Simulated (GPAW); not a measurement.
# NbRu3C (Pm-3m) in GPAW: notebook

The runs below take NbRu3C through relaxation of cell and atoms, with PBEsol+D3(BJ)+ATM, PBEsol+D4.

Program: GPAW 26.7.0. These are calculated values, not measurements. Logs are shortened: lines on timing, memory, paths and dates and some standing lists are left out, and cuts for length are marked. The log counts tension as positive stress, the text compression.

### 1 Starting point

It takes space group Pm-3m (No. 221, cubic). The conventional cell has a = 4.065 Å, b = 4.065 Å, c = 4.065 Å, α = 90.00°, β = 90.00°, γ = 90.00°. Around Ru (site symmetry 4/mmm) lie 2 C at 2.03 Å. Nb (site symmetry m-3m) has 12 Ru at 2.87 Å as nearest neighbours. C (site symmetry m-3m) has 6 Ru at 2.03 Å as nearest neighbours.

The cell comes from a database or a generator and needn't be the stable form of this composition.

### 2 Relaxation of cell and atoms, PBEsol+D3(BJ)+ATM

run.py

```python
from ase import Atoms
from ase.calculators.mixing import SumCalculator
from ase.filters import FrechetCellFilter
from ase.io import write
from ase.optimize import BFGS
from dftd3.ase import DFTD3
from gpaw import GPAW, PW, setup_paths

setup_paths.insert(0, '.')

atoms = Atoms(['Ru', 'Ru', 'Ru', 'Nb', 'C'],
              cell=[[4.065138, 0.0, 0.0],
                    [0.0, 4.065138, 0.0],
                    [0.0, 0.0, 4.065138]],
              scaled_positions=[[0.5, 0.5, 0.0],
                                [0.5, 0.0, 0.5],
                                [0.0, 0.5, 0.5],
                                [0.0, 0.0, 0.0],
                                [0.5, 0.5, 0.5]],
              pbc=True)

calc = GPAW(mode=PW(800),
            xc='PBEsol',
            kpts={'size': (5, 5, 5), 'gamma': True},
            occupations={'name': 'fermi-dirac', 'width': 0.05},
            nbands=56,
            convergence={'density': 1e-05, 'forces': 0.0001},
            maxiter=150,
            txt='gpaw.txt')
atoms.calc = SumCalculator([calc, DFTD3(damping='d3bj', params_tweaks=dict(method='pbesol', atm=True))])
opt = BFGS(FrechetCellFilter(atoms), trajectory='relax.traj', logfile='-')
done = opt.run(fmax=0.02, steps=60)
calc.write('gs.gpw')
write('result.traj', atoms)
print('Converged:', done)
print('Cell:', atoms.cell.cellpar().round(4))
print('Volume:', round(atoms.get_volume(), 4))
print(atoms.get_scaled_positions().round(5))
```

Potentials or basis: PAW data sets generated in the run's folder for this functional, pw.

Command:

```console
> gpaw-setup -f PBEsol C Nb Ru
> OMP_NUM_THREADS=1 python run.py
```

gpaw.txt:

```text
__  _  _
 | _ |_)|_||  |
 |__||  | ||/\| - 26.7.0

Input parameters:
  mode=PW(ecut=800.0),
  convergence={'density': 1e-05, 'forces': 0.0001},
  kpts=MonkhorstPack(size=(5, 5, 5), gamma=True),
  maxiter=150,
  nbands=56,
  occupations=Occupations(name='fermi-dirac', width=0.05),
  xc=XC(name='PBEsol')

Diagonalizing LCAO Hamiltonian
Converting LCAO to pw mode
   .---------.
  /|         |
 * |         |
 | |         |
 |Ru   C     |
 | .--Ru-----.
 |/    Ru   /
 Nb--------*

Atoms  # Å, Bohr magnetons
|   | symbol |        x |        y |        z |    initial magnetic moments |
|---|--------|----------|----------|----------|-----------------------------|
| 0 |     Ru | 2.032569 | 2.032569 | 0.000000 | ( 0.0000,  0.0000,  0.0000) |
| 1 |     Ru | 2.032569 | 0.000000 | 2.032569 | ( 0.0000,  0.0000,  0.0000) |
| 2 |     Ru | 0.000000 | 2.032569 | 2.032569 | ( 0.0000,  0.0000,  0.0000) |
| 3 |     Nb | 0.000000 | 0.000000 | 0.000000 | ( 0.0000,  0.0000,  0.0000) |
| 4 |      C | 2.032569 | 2.032569 | 2.032569 | ( 0.0000,  0.0000,  0.0000) |

Unit cell  # Å
| periodic |        x |        y |        z |  lengths |    angles |
|----------|----------|----------|----------|----------|-----------|
|      yes | 4.065138 | 0.000000 | 0.000000 | 4.065138 | 90.000000 |
|      yes | 0.000000 | 4.065138 | 0.000000 | 4.065138 | 90.000000 |
|      yes | 0.000000 | 0.000000 | 4.065138 | 4.065138 | 90.000000 |

Number of symmetries: 48
Symmetry operations  # r_c * U_cc + t_c -> r_c
|    | kind |            matrix            |
|----|------|------------------------------|
|  0 |  E   |  1, 0, 0,  0, 1, 0,  0, 0, 1 |
|  1 |  σ   |  1, 0, 0,  0, 1, 0,  0, 0,-1 |
|  2 |  σ   |  1, 0, 0,  0, 0, 1,  0, 1, 0 |
|  3 |  C4  |  1, 0, 0,  0, 0, 1,  0,-1, 0 |
|  4 |  C4  |  1, 0, 0,  0, 0,-1,  0, 1, 0 |
|  5 |  σ   |  1, 0, 0,  0, 0,-1,  0,-1, 0 |
|  6 |  σ   |  1, 0, 0,  0,-1, 0,  0, 0, 1 |
|  7 |  C2  |  1, 0, 0,  0,-1, 0,  0, 0,-1 |
|  8 |  σ   |  0, 1, 0,  1, 0, 0,  0, 0, 1 |
|  9 |  C2  |  0, 1, 0,  1, 0, 0,  0, 0,-1 |
| 10 |  C3  |  0, 1, 0,  0, 0, 1,  1, 0, 0 |
| 11 |  S6  |  0, 1, 0,  0, 0, 1, -1, 0, 0 |
| 12 |  S6  |  0, 1, 0,  0, 0,-1,  1, 0, 0 |
| 13 |  C3  |  0, 1, 0,  0, 0,-1, -1, 0, 0 |
| 14 |  C4  |  0, 1, 0, -1, 0, 0,  0, 0, 1 |
| 15 |  S4  |  0, 1, 0, -1, 0, 0,  0, 0,-1 |
| 16 |  C3  |  0, 0, 1,  1, 0, 0,  0, 1, 0 |
| 17 |  S6  |  0, 0, 1,  1, 0, 0,  0,-1, 0 |
| 18 |  σ   |  0, 0, 1,  0, 1, 0,  1, 0, 0 |
| 19 |  C4  |  0, 0, 1,  0, 1, 0, -1, 0, 0 |
| 20 |  C2  |  0, 0, 1,  0,-1, 0,  1, 0, 0 |
| 21 |  S4  |  0, 0, 1,  0,-1, 0, -1, 0, 0 |
| 22 |  S6  |  0, 0, 1, -1, 0, 0,  0, 1, 0 |
| 23 |  C3  |  0, 0, 1, -1, 0, 0,  0,-1, 0 |
| 24 |  S6  |  0, 0,-1,  1, 0, 0,  0, 1, 0 |
| 25 |  C3  |  0, 0,-1,  1, 0, 0,  0,-1, 0 |
| 26 |  C4  |  0, 0,-1,  0, 1, 0,  1, 0, 0 |
| 27 |  σ   |  0, 0,-1,  0, 1, 0, -1, 0, 0 |
| 28 |  S4  |  0, 0,-1,  0,-1, 0,  1, 0, 0 |
| 29 |  C2  |  0, 0,-1,  0,-1, 0, -1, 0, 0 |
| 30 |  C3  |  0, 0,-1, -1, 0, 0,  0, 1, 0 |
| 31 |  S6  |  0, 0,-1, -1, 0, 0,  0,-1, 0 |
| 32 |  C4  |  0,-1, 0,  1, 0, 0,  0, 0, 1 |
| 33 |  S4  |  0,-1, 0,  1, 0, 0,  0, 0,-1 |
| 34 |  S6  |  0,-1, 0,  0, 0, 1,  1, 0, 0 |
| 35 |  C3  |  0,-1, 0,  0, 0, 1, -1, 0, 0 |
| 36 |  C3  |  0,-1, 0,  0, 0,-1,  1, 0, 0 |
| 37 |  S6  |  0,-1, 0,  0, 0,-1, -1, 0, 0 |
| 38 |  σ   |  0,-1, 0, -1, 0, 0,  0, 0, 1 |
| 39 |  C2  |  0,-1, 0, -1, 0, 0,  0, 0,-1 |
| 40 |  σ   | -1, 0, 0,  0, 1, 0,  0, 0, 1 |
| 41 |  C2  | -1, 0, 0,  0, 1, 0,  0, 0,-1 |
| 42 |  C2  | -1, 0, 0,  0, 0, 1,  0, 1, 0 |
| 43 |  S4  | -1, 0, 0,  0, 0, 1,  0,-1, 0 |
| 44 |  S4  | -1, 0, 0,  0, 0,-1,  0, 1, 0 |
| 45 |  C2  | -1, 0, 0,  0, 0,-1,  0,-1, 0 |
| 46 |  C2  | -1, 0, 0,  0,-1, 0,  0, 0, 1 |
| 47 |  i   | -1, 0, 0,  0,-1, 0,  0, 0,-1 |
[... 191 lines left out ...]
Fermi level: 12.560
Eigenvalues  # (at kpt = [0.000, 0.000, 0.000])
| band index |      eig [eV] | occ [0-2] |
|------------|---------------|-----------|
|          0 |       -60.575 |     2.000 |
|        ... |               |           |
|         23 |         9.344 |     2.000 |
|         24 |         9.344 |     2.000 |
|         25 |         9.344 |     2.000 |
|         26 |        10.041 |     2.000 |
|         27 |        10.041 |     2.000 |
|         28 |        10.041 |     2.000 |
[... 8 lines left out ...]
|         37 |        15.496 |     0.000 |
|         38 |        15.496 |     0.000 |
|        ... |               |           |
|         55 |        34.898 |     0.000 |

No gap
No difference between direct/indirect transitions

Stress tensor  # eV/Ang^3
|         x |         y |        z |
|-----------|-----------|----------|
|  0.073809 | -0.000000 | 0.000000 |
| -0.000000 |  0.073809 | 0.000000 |
|  0.000000 |  0.000000 | 0.073809 |

Forces  # eV/Ang
|        x |        y |        z |
|----------|----------|----------|
|  0.00000 | -0.00000 |  0.00000 |  # Ru   0
|  0.00000 |  0.00000 |  0.00000 |  # Ru   1
|  0.00000 |  0.00000 |  0.00000 |  # Ru   2
| -0.00000 | -0.00000 | -0.00000 |  # Nb   3
|  0.00000 |  0.00000 | -0.00000 |  # C    4

Interpolating wave functions to new cell

         Ru   C
            Ru
              Ru
       Nb

Atoms  # Å, Bohr magnetons
|   | symbol |         x |         y |         z |    initial magnetic moments |
|---|--------|-----------|-----------|-----------|-----------------------------|
| 0 |     Ru |  2.024510 |  2.024510 | -0.000000 | ( 0.0000,  0.0000,  0.0000) |
| 1 |     Ru |  2.024510 | -0.000000 |  2.024510 | ( 0.0000,  0.0000,  0.0000) |
| 2 |     Ru |  0.000000 |  2.024510 |  2.024510 | ( 0.0000,  0.0000,  0.0000) |
| 3 |     Nb | -0.000000 |  0.000000 |  0.000000 | ( 0.0000,  0.0000,  0.0000) |
| 4 |      C |  2.024510 |  2.024510 |  2.024510 | ( 0.0000,  0.0000,  0.0000) |

Unit cell  # Å
| periodic |         x |         y |         z |  lengths |    angles |
|----------|-----------|-----------|-----------|----------|-----------|
|      yes |  4.049020 |  0.000000 | -0.000000 | 4.049020 | 90.000000 |
|      yes |  0.000000 |  4.049020 | -0.000000 | 4.049020 | 90.000000 |
|      yes | -0.000000 | -0.000000 |  4.049020 | 4.049020 | 90.000000 |

Number of symmetries: 48
Symmetry operations  # r_c * U_cc + t_c -> r_c
|    | kind |            matrix            |
|----|------|------------------------------|
|  0 |  E   |  1, 0, 0,  0, 1, 0,  0, 0, 1 |
|  1 |  σ   |  1, 0, 0,  0, 1, 0,  0, 0,-1 |
|  2 |  σ   |  1, 0, 0,  0, 0, 1,  0, 1, 0 |
|  3 |  C4  |  1, 0, 0,  0, 0, 1,  0,-1, 0 |
|  4 |  C4  |  1, 0, 0,  0, 0,-1,  0, 1, 0 |
|  5 |  σ   |  1, 0, 0,  0, 0,-1,  0,-1, 0 |
|  6 |  σ   |  1, 0, 0,  0,-1, 0,  0, 0, 1 |
|  7 |  C2  |  1, 0, 0,  0,-1, 0,  0, 0,-1 |
|  8 |  σ   |  0, 1, 0,  1, 0, 0,  0, 0, 1 |
|  9 |  C2  |  0, 1, 0,  1, 0, 0,  0, 0,-1 |
| 10 |  C3  |  0, 1, 0,  0, 0, 1,  1, 0, 0 |
| 11 |  S6  |  0, 1, 0,  0, 0, 1, -1, 0, 0 |
| 12 |  S6  |  0, 1, 0,  0, 0,-1,  1, 0, 0 |
| 13 |  C3  |  0, 1, 0,  0, 0,-1, -1, 0, 0 |
| 14 |  C4  |  0, 1, 0, -1, 0, 0,  0, 0, 1 |
| 15 |  S4  |  0, 1, 0, -1, 0, 0,  0, 0,-1 |
| 16 |  C3  |  0, 0, 1,  1, 0, 0,  0, 1, 0 |
[... 530 lines left out ...]
Fermi level: 13.668
Eigenvalues  # (at kpt = [0.000, 0.000, 0.000])
| band index |      eig [eV] | occ [0-2] |
|------------|---------------|-----------|
|          0 |       -59.593 |     2.000 |
|        ... |               |           |
|         23 |        10.295 |     2.000 |
|         24 |        10.295 |     2.000 |
|         25 |        10.295 |     2.000 |
|         26 |        10.916 |     2.000 |
|         27 |        10.916 |     2.000 |
|         28 |        10.916 |     2.000 |
[... 8 lines left out ...]
|         37 |        16.909 |     0.000 |
|         38 |        16.909 |     0.000 |
|        ... |               |           |
|         55 |        36.653 |     0.000 |

No gap
No difference between direct/indirect transitions

Stress tensor  # eV/Ang^3
|         x |         y |         z |
|-----------|-----------|-----------|
| -0.040638 |  0.000000 |  0.000000 |
|  0.000000 | -0.040638 | -0.000000 |
|  0.000000 | -0.000000 | -0.040638 |

Forces  # eV/Ang
|        x |        y |        z |
|----------|----------|----------|
|  0.00000 |  0.00000 | -0.00000 |  # Ru   0
|  0.00000 |  0.00000 |  0.00000 |  # Ru   1
|  0.00000 | -0.00000 |  0.00000 |  # Ru   2
|  0.00000 | -0.00000 |  0.00000 |  # Nb   3
| -0.00000 |  0.00000 |  0.00000 |  # C    4

Interpolating wave functions to new cell

         Ru   C
            Ru
              Ru
       Nb

Atoms  # Å, Bohr magnetons
|   | symbol |         x |         y |         z |    initial magnetic moments |
|---|--------|-----------|-----------|-----------|-----------------------------|
| 0 |     Ru |  1.993119 |  1.993119 | -0.000000 | ( 0.0000,  0.0000,  0.0000) |
| 1 |     Ru |  1.993119 |  0.000000 |  1.993119 | ( 0.0000,  0.0000,  0.0000) |
| 2 |     Ru | -0.000000 |  1.993119 |  1.993119 | ( 0.0000,  0.0000,  0.0000) |
| 3 |     Nb | -0.000000 | -0.000000 |  0.000000 | ( 0.0000,  0.0000,  0.0000) |
| 4 |      C |  1.993119 |  1.993119 |  1.993119 | ( 0.0000,  0.0000,  0.0000) |

Unit cell  # Å
| periodic |         x |         y |         z |  lengths |    angles |
|----------|-----------|-----------|-----------|----------|-----------|
|      yes |  3.986237 | -0.000000 |  0.000000 | 3.986237 | 90.000000 |
|      yes | -0.000000 |  3.986237 | -0.000000 | 3.986237 | 90.000000 |
|      yes |  0.000000 |  0.000000 |  3.986237 | 3.986237 | 90.000000 |

Number of symmetries: 48
Symmetry operations  # r_c * U_cc + t_c -> r_c
|    | kind |            matrix            |
|----|------|------------------------------|
|  0 |  E   |  1, 0, 0,  0, 1, 0,  0, 0, 1 |
|  1 |  σ   |  1, 0, 0,  0, 1, 0,  0, 0,-1 |
|  2 |  σ   |  1, 0, 0,  0, 0, 1,  0, 1, 0 |
|  3 |  C4  |  1, 0, 0,  0, 0, 1,  0,-1, 0 |
|  4 |  C4  |  1, 0, 0,  0, 0,-1,  0, 1, 0 |
|  5 |  σ   |  1, 0, 0,  0, 0,-1,  0,-1, 0 |
|  6 |  σ   |  1, 0, 0,  0,-1, 0,  0, 0, 1 |
|  7 |  C2  |  1, 0, 0,  0,-1, 0,  0, 0,-1 |
|  8 |  σ   |  0, 1, 0,  1, 0, 0,  0, 0, 1 |
|  9 |  C2  |  0, 1, 0,  1, 0, 0,  0, 0,-1 |
| 10 |  C3  |  0, 1, 0,  0, 0, 1,  1, 0, 0 |
| 11 |  S6  |  0, 1, 0,  0, 0, 1, -1, 0, 0 |
| 12 |  S6  |  0, 1, 0,  0, 0,-1,  1, 0, 0 |
| 13 |  C3  |  0, 1, 0,  0, 0,-1, -1, 0, 0 |
| 14 |  C4  |  0, 1, 0, -1, 0, 0,  0, 0, 1 |
| 15 |  S4  |  0, 1, 0, -1, 0, 0,  0, 0,-1 |
| 16 |  C3  |  0, 0, 1,  1, 0, 0,  0, 1, 0 |
[... 219 lines left out ...]
Fermi level: 13.596
Eigenvalues  # (at kpt = [0.000, 0.000, 0.000])
| band index |      eig [eV] | occ [0-2] |
|------------|---------------|-----------|
|          0 |       -59.656 |     2.000 |
|        ... |               |           |
|         23 |        10.232 |     2.000 |
|         24 |        10.232 |     2.000 |
|         25 |        10.232 |     2.000 |
|         26 |        10.859 |     2.000 |
|         27 |        10.859 |     2.000 |
|         28 |        10.859 |     2.000 |
[... 8 lines left out ...]
|         37 |        16.817 |     0.000 |
|         38 |        16.817 |     0.000 |
|        ... |               |           |
|         55 |        33.375 |     0.000 |

No gap
No difference between direct/indirect transitions

Stress tensor  # eV/Ang^3
|         x |         y |         z |
|-----------|-----------|-----------|
| -0.032352 | -0.000000 |  0.000000 |
| -0.000000 | -0.032352 |  0.000000 |
|  0.000000 |  0.000000 | -0.032352 |

Forces  # eV/Ang
|        x |        y |        z |
|----------|----------|----------|
| -0.00000 |  0.00000 |  0.00000 |  # Ru   0
|  0.00000 |  0.00000 |  0.00000 |  # Ru   1
|  0.00000 | -0.00000 |  0.00000 |  # Ru   2
| -0.00000 | -0.00000 | -0.00000 |  # Nb   3
|  0.00000 |  0.00000 | -0.00000 |  # C    4

# Writing to gs.gpw (mode='')
```

Run time: 69 s. Hardware: 1 thread of AMD EPYC 9R45 (Zen 5), shared host; peak memory 0.32 GiB.

What came out:

```yaml
Free_energy: -54.5648 eV
Relaxed_volume: 12.67 Å³/atom
Relaxed_cell: a = 3.986 Å, b = 3.986 Å, c = 3.986 Å, α = 90.00°, β = 90.00°, γ = 90.00°
Space_group_after_relaxing_to_0.05_Å: Pm-3m (No. 221)
Energy_gained_by_relaxing: 41.8 meV/atom
Ionic_steps: 4
Pressure_after_relaxing: -0.1 GPa
Band_gap_on_the_k_mesh: none (metal or under the smearing width)
Dispersion_energy_per_atom: -0.474 eV
```

Step by step:
| step | energy change (eV) | largest force (eV/Å) | pressure (GPa) | volume (Å³) |
| --- | --- | --- | --- | --- |
| 1 | 0.0000 | 0.0000 | -16.58 | 67.18 |
| 2 | -0.0748 | 0.0000 | -13.60 | 66.38 |
| 3 | -0.2079 | 0.0000 | 1.22 | 63.09 |
| 4 | -0.2088 | 0.0000 | -0.07 | 63.34 |

Final structure:
```yaml
crystal:
  lattice:
    - [3.98624, 0.00000, 0.00000]
    - [0.00000, 3.98624, 0.00000]
    - [0.00000, 0.00000, 3.98624]
  atoms:
    - { symbol: Ru, position: [0.50000, 0.50000, 0.00000] }
    - { symbol: Ru, position: [0.50000, 0.00000, 0.50000] }
    - { symbol: Ru, position: [0.00000, 0.50000, 0.50000] }
    - { symbol: Nb, position: [0.00000, 0.00000, 0.00000] }
    - { symbol: C, position: [0.50000, 0.50000, 0.50000] }
```

Levels at points of the mesh, in eV from the Fermi level:
| k point | band 30 | band 31 | band 32 | band 33 | band 34 | band 35 |
| --- | --- | --- | --- | --- | --- | --- |
| (0.00, 0.00, 0.00) | -1.42 | -1.42 | 0.74 | 0.76 | 0.76 | 0.76 |

Caveat: the real-space grid changes only in steps as the cell moves; pairwise dispersion overbinds metals, which lowers pressure and volume.

(Continued in part 2 of 2.)
